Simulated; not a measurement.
# Si2W3: biaxial against axial strain, part 2 of 2

The task, for Si2W3: map the energy over biaxial and axial strain.

DFT PBE, scalar-relativistic, plane waves, PAW. The steps go on from the part before.

### 9 At p = 0.080, q = -0.080

The input, input.yaml:

```yaml
crystal:
  lattice:
    - [7.1604370404, 0.0, 0.0]
    - [0.0, 7.1604370404, 0.0]
    - [0.0, 0.0, 3.047335672]
  atoms:
    - { symbol: Si, position: [0.1342329886, 0.6342329886, 0.0] }
    - { symbol: Si, position: [0.8657670114, 0.3657670114, 0.0] }
    - { symbol: Si, position: [0.6342329886, 0.8657670114, 0.0] }
    - { symbol: Si, position: [0.3657670114, 0.1342329886, 0.0] }
    - { symbol: W, position: [0.5, 0.5, 0.0] }
    - { symbol: W, position: [0.0, 0.0, 0.0] }
    - { symbol: W, position: [0.6595119696, 0.1595119696, 0.5] }
    - { symbol: W, position: [0.3404880304, 0.8404880304, 0.5] }
    - { symbol: W, position: [0.1595119696, 0.3404880304, 0.5] }
    - { symbol: W, position: [0.8404880304, 0.6595119696, 0.5] }
basis:
  ecutwfc: 420
kpoints:
  mp_grid: { grid: [6, 6, 12] }
hamiltonian:
  xc: pbe
scf:
  occupations: { method: gaussian, width: 0.15 }
output:
  forces: true
  stress: true
  eigenvalues: true
```

On the command line:

```bash
$ dft run input.yaml --threads 2 --pin off --max-ram 5120MiB --backend cpu --events-out ev --progress --plain --runs-dir out
```

The program printed, cut to the lines that bear on the results:

```text
[...]
SCF converged after 6 iterations
Free energy (F): -64850.653874 eV
[...]
E sigma→0 (E₀):  -64850.609941 eV
Entropy (-TS):   -0.087866 eV (-8.787 meV/atom)
Fermi energy:    17.649119 eV
[...]
--- Forces (eV/Å), atoms counted from 1 ---
  atom   1  Si     0.19784475     0.19784475     0.00000000
  atom   2  Si    -0.19784475    -0.19784475     0.00000000
  atom   3  Si     0.19784475    -0.19784475     0.00000000
  atom   4  Si    -0.19784475     0.19784475     0.00000000
  atom   5  W      0.00000000     0.00000000     0.00000000
  atom   6  W      0.00000000     0.00000000     0.00000000
  atom   7  W     -0.36953349    -0.36953349     0.00000000
  atom   8  W      0.36953349     0.36953349     0.00000000
[...]
--- Stress (GPa, compression-positive) ---
      -18.532393       0.000000       0.000000
        0.000000     -18.532393       0.000000
        0.000000       0.000000      -5.768316
  P = ⅓ Tr σ = -14.2777 GPa (-142.777 kbar)
--- Band table (eV; the first three rows and the last of 70) ---
[...]
```

Wall time 34 s (2 threads of Intel Xeon at 2.50GHz (Skylake/Cascade Lake), shared host); peak memory 0.76 GiB.

### 10 Point p = 0.080, q = 0.000

input.yaml, as its differences from that of step 9:

```diff
@@ -4,3 +4,3 @@
     - [0.0, 7.1604370404, 0.0]
-    - [0.0, 0.0, 3.047335672]
+    - [0.0, 0.0, 3.3123213826]
   atoms:
```

On the command line:

```bash
$ dft run input.yaml --threads 2 --pin off --max-ram 5120MiB --backend cpu --events-out ev --progress --plain --runs-dir out
```

The program printed, cut to the lines that bear on the results:

```text
[...]
SCF converged after 6 iterations
Free energy (F): -64849.400528 eV
[...]
E sigma→0 (E₀):  -64849.360355 eV
Entropy (-TS):   -0.080345 eV (-8.035 meV/atom)
Fermi energy:    16.058094 eV
[...]
--- Forces (eV/Å), atoms counted from 1 ---
  atom   1  Si     0.09573885     0.09573885     0.00000000
  atom   2  Si    -0.09573885    -0.09573885     0.00000000
  atom   3  Si     0.09573885    -0.09573885     0.00000000
  atom   4  Si    -0.09573885     0.09573885     0.00000000
  atom   5  W      0.00000000    -0.00000000     0.00000000
  atom   6  W      0.00000000     0.00000000     0.00000000
  atom   7  W     -0.39541503    -0.39541503     0.00000000
  atom   8  W      0.39541503     0.39541503     0.00000000
[...]
--- Stress (GPa, compression-positive) ---
      -30.351577       0.000000       0.000000
        0.000000     -30.351577       0.000000
        0.000000       0.000000     -23.130853
  P = ⅓ Tr σ = -27.9447 GPa (-279.447 kbar)
--- Band table (eV; the first three rows and the last of 70) ---
[...]
```

Run time: 38 s. Hardware: 2 threads of Intel Xeon at 2.50GHz (Skylake/Cascade Lake), shared host; peak memory 0.79 GiB.

### 11 At p = 0.080, q = 0.080

input.yaml, as its differences from that of step 10:

```diff
@@ -4,3 +4,3 @@
     - [0.0, 7.1604370404, 0.0]
-    - [0.0, 0.0, 3.3123213826]
+    - [0.0, 0.0, 3.5773070932]
   atoms:
```

On the command line:

```bash
$ dft run input.yaml --threads 2 --pin off --max-ram 5120MiB --backend cpu --events-out ev --progress --plain --runs-dir out
```

The program printed, cut to the lines that bear on the results:

```text
[...]
SCF converged after 7 iterations
Free energy (F): -64846.925869 eV
[...]
E sigma→0 (E₀):  -64846.877229 eV
Entropy (-TS):   -0.097279 eV (-9.728 meV/atom)
Fermi energy:    14.679693 eV
[...]
--- Forces (eV/Å), atoms counted from 1 ---
  atom   1  Si     0.11221394     0.11221394     0.00000000
  atom   2  Si    -0.11221394    -0.11221394     0.00000000
  atom   3  Si     0.11221394    -0.11221394     0.00000000
  atom   4  Si    -0.11221394     0.11221394     0.00000000
  atom   5  W      0.00000000    -0.00000000     0.00000000
  atom   6  W      0.00000000     0.00000000     0.00000000
  atom   7  W     -0.40001303    -0.40001303     0.00000000
  atom   8  W      0.40001303     0.40001303     0.00000000
[...]
--- Stress (GPa, compression-positive) ---
      -35.923192       0.000000       0.000000
        0.000000     -35.923192       0.000000
        0.000000       0.000000     -33.841740
  P = ⅓ Tr σ = -35.2294 GPa (-352.294 kbar)
--- Band table (eV; the first three rows and the last of 70) ---
[...]
```

Run time: 40 s. Hardware: 2 threads of Intel Xeon at 2.50GHz (Skylake/Cascade Lake), shared host; peak memory 0.82 GiB.

### 12 At p = -0.080, q = -0.040

input.yaml, as its differences from that of step 11:

```diff
@@ -2,5 +2,5 @@
   lattice:
-    - [7.1604370404, 0.0, 0.0]
-    - [0.0, 7.1604370404, 0.0]
-    - [0.0, 0.0, 3.5773070932]
+    - [6.099631553, 0.0, 0.0]
+    - [0.0, 6.099631553, 0.0]
+    - [0.0, 0.0, 3.1798285273]
   atoms:
```

On the command line:

```bash
$ dft run input.yaml --threads 2 --pin off --max-ram 5120MiB --backend cpu --events-out ev --progress --plain --runs-dir out
```

The program printed, cut to the lines that bear on the results:

```text
[...]
SCF converged after 6 iterations
Free energy (F): -64846.016986 eV
[...]
E sigma→0 (E₀):  -64845.995717 eV
Entropy (-TS):   -0.042537 eV (-4.254 meV/atom)
Fermi energy:    24.173783 eV
[...]
--- Forces (eV/Å), atoms counted from 1 ---
  atom   1  Si    -0.11242911    -0.11242911    -0.00000000
  atom   2  Si     0.11242911     0.11242911     0.00000000
  atom   3  Si    -0.11242911     0.11242911    -0.00000000
  atom   4  Si     0.11242911    -0.11242911     0.00000000
  atom   5  W      0.00000000    -0.00000000    -0.00000000
  atom   6  W     -0.00000000    -0.00000000     0.00000000
  atom   7  W      0.92492175     0.92492175     0.00000000
  atom   8  W     -0.92492175    -0.92492175    -0.00000000
[...]
--- Stress (GPa, compression-positive) ---
       88.224911       0.000000      -0.000000
        0.000000      88.224911      -0.000000
       -0.000000      -0.000000      73.435810
  P = ⅓ Tr σ = 83.2952 GPa (832.952 kbar)
--- Band table (eV; the first three rows and the last of 70) ---
[...]
```

Run time: 28 s. Hardware: 2 threads of Intel Xeon at 2.50GHz (Skylake/Cascade Lake), shared host; peak memory 0.67 GiB.

### 13 Point p = -0.080, q = 0.040

input.yaml, as its differences from that of step 12:

```diff
@@ -4,3 +4,3 @@
     - [0.0, 6.099631553, 0.0]
-    - [0.0, 0.0, 3.1798285273]
+    - [0.0, 0.0, 3.4448142379]
   atoms:
```

On the command line:

```bash
$ dft run input.yaml --threads 2 --pin off --max-ram 5120MiB --backend cpu --events-out ev --progress --plain --runs-dir out
```

The program printed, cut to the lines that bear on the results:

```text
[...]
SCF converged after 6 iterations
Free energy (F): -64849.220955 eV
[...]
E sigma→0 (E₀):  -64849.188626 eV
Entropy (-TS):   -0.064657 eV (-6.466 meV/atom)
Fermi energy:    22.129399 eV
[...]
--- Forces (eV/Å), atoms counted from 1 ---
  atom   1  Si    -0.01641314    -0.01641314     0.00000000
  atom   2  Si     0.01641314     0.01641314    -0.00000000
  atom   3  Si    -0.01641314     0.01641314    -0.00000000
  atom   4  Si     0.01641314    -0.01641314     0.00000000
  atom   5  W      0.00000000    -0.00000000    -0.00000000
  atom   6  W     -0.00000000    -0.00000000     0.00000000
  atom   7  W      0.84805582     0.84805582     0.00000000
  atom   8  W     -0.84805582    -0.84805582    -0.00000000
[...]
--- Stress (GPa, compression-positive) ---
       52.302415       0.000000      -0.000000
        0.000000      52.302415      -0.000000
       -0.000000      -0.000000      35.730750
  P = ⅓ Tr σ = 46.7785 GPa (467.785 kbar)
--- Band table (eV; the first three rows and the last of 70) ---
[...]
```

Wall time 28 s (2 threads of Intel Xeon at 2.50GHz (Skylake/Cascade Lake), shared host); peak memory 0.7 GiB.

### 14 Point p = -0.040, q = -0.080

input.yaml, as its differences from that of step 13:

```diff
@@ -2,5 +2,5 @@
   lattice:
-    - [6.099631553, 0.0, 0.0]
-    - [0.0, 6.099631553, 0.0]
-    - [0.0, 0.0, 3.4448142379]
+    - [6.3648329248, 0.0, 0.0]
+    - [0.0, 6.3648329248, 0.0]
+    - [0.0, 0.0, 3.047335672]
   atoms:
```

On the command line:

```bash
$ dft run input.yaml --threads 2 --pin off --max-ram 5120MiB --backend cpu --events-out ev --progress --plain --runs-dir out
```

The program printed, cut to the lines that bear on the results:

```text
[...]
SCF converged after 6 iterations
Free energy (F): -64848.484515 eV
[...]
E sigma→0 (E₀):  -64848.460648 eV
Entropy (-TS):   -0.047734 eV (-4.773 meV/atom)
Fermi energy:    23.067355 eV
[...]
--- Forces (eV/Å), atoms counted from 1 ---
  atom   1  Si    -0.02525488    -0.02525488     0.00000000
  atom   2  Si     0.02525488     0.02525488     0.00000000
  atom   3  Si    -0.02525488     0.02525488     0.00000000
  atom   4  Si     0.02525488    -0.02525488     0.00000000
  atom   5  W      0.00000000     0.00000000     0.00000000
  atom   6  W      0.00000000    -0.00000000     0.00000000
  atom   7  W      0.40824850     0.40824850     0.00000000
  atom   8  W     -0.40824850    -0.40824850     0.00000000
[...]
--- Stress (GPa, compression-positive) ---
       57.596189       0.000000       0.000000
        0.000000      57.596189       0.000000
        0.000000       0.000000      62.011564
  P = ⅓ Tr σ = 59.0680 GPa (590.680 kbar)
--- Band table (eV; the first three rows and the last of 70) ---
[...]
```

Wall time 31 s (2 threads of Intel Xeon at 2.50GHz (Skylake/Cascade Lake), shared host); peak memory 0.69 GiB.

### 15 p = -0.040, q = 0.000

input.yaml, as its differences from that of step 14:

```diff
@@ -4,3 +4,3 @@
     - [0.0, 6.3648329248, 0.0]
-    - [0.0, 0.0, 3.047335672]
+    - [0.0, 0.0, 3.3123213826]
   atoms:
```

On the command line:

```bash
$ dft run input.yaml --threads 2 --pin off --max-ram 5120MiB --backend cpu --events-out ev --progress --plain --runs-dir out
```

The program printed, cut to the lines that bear on the results:

```text
Warning: RAYON_NUM_THREADS=2 ignored (pool sized by the plan → 2); use --threads N
[...]
[... 4 set-up lines as earlier in the session ...]
[...]
Crystal: 10 atoms, lattice volume = 134.186 Å³
Basis set: ecut = 420 eV, 2639 PW (Γ), exchange–correlation on 90×90×48 points (8 copies of the dense FFT grid, shifted against one another)
Bands: 60, of which v1, the nominal top of the filled ones, is band 50 counted from 1 (49 counted from 0)
[... 2 set-up lines as earlier in the session ...]
k-points: 70 of 432
[...]
SCF iter   1: F=—  HF=-64851.165329 eV  |F-HF|=—  |Δ(HF+E_count)|=         —  Δρ=8.77e-3  dr2=1.36e-1  ethr=1.77e-3  ⟨swp⟩=6.3  Hψ=16681  notcnv=0
[...]
SCF converged after 6 iterations
Free energy (F): -64851.140228 eV
[...]
E sigma→0 (E₀):  -64851.114073 eV
Entropy (-TS):   -0.052310 eV (-5.231 meV/atom)
Fermi energy:    21.104755 eV
[...]
--- Forces (eV/Å), atoms counted from 1 ---
  atom   1  Si    -0.03785519    -0.03785519     0.00000000
  atom   2  Si     0.03785519     0.03785519     0.00000000
  atom   3  Si    -0.03785519     0.03785519     0.00000000
  atom   4  Si     0.03785519    -0.03785519     0.00000000
  atom   5  W      0.00000000     0.00000000     0.00000000
  atom   6  W      0.00000000    -0.00000000     0.00000000
  atom   7  W      0.38481633     0.38481633     0.00000000
  atom   8  W     -0.38481633    -0.38481633     0.00000000
[...]
--- Stress (GPa, compression-positive) ---
       27.990674       0.000000       0.000000
        0.000000      27.990674       0.000000
        0.000000       0.000000      20.624819
  P = ⅓ Tr σ = 25.5354 GPa (255.354 kbar)
--- Band table (eV; the first three rows and the last of 70) ---
[...]
```

Run time: 32 s. Hardware: 2 threads of Intel Xeon at 2.50GHz (Skylake/Cascade Lake), shared host; peak memory 0.7 GiB.

### 16 The scan collected

Energy above the undisturbed cell in meV/atom; points alike by symmetry are filled in, and a dash was not computed:

```csv
p \ q,-0.080,-0.040,0.000,0.040,0.080
-0.080,874.4,604.3,415.1,283.9,190.1
-0.040,357.6,–,92.0,–,–
0.000,109.6,–,0.0,–,73.7
0.040,–,–,–,–,–
0.080,140.6,–,266.0,–,513.4
```

Pressure in GPa:

```csv
p \ q,-0.080,-0.040,0.000,0.040,0.080
-0.080,108.0,83.3,63.2,46.8,32.9
-0.040,59.1,–,25.5,–,–
0.000,25.0,–,0.0,–,-15.5
0.040,–,–,–,–,–
0.080,-14.3,–,-27.9,–,-35.2
```

### 17 Outcome

What follows sums up all 2 parts.

| quantity | value |
| --- | --- |
| highest point | 874.4 meV/atom at (p, q) = (-0.080, -0.080) |
| lowest point away from the origin | 73.7 meV/atom at (0.000, 0.080) |

In words: The undisturbed cell is the lowest computed point. At |p| = |q| = 0.080, points where p and q have the same sign cost 693.9 meV/atom on average, those of opposite sign 165.4: stretching in the plane is cheaper with a contraction along z. Spin-orbit coupling is left out for W.
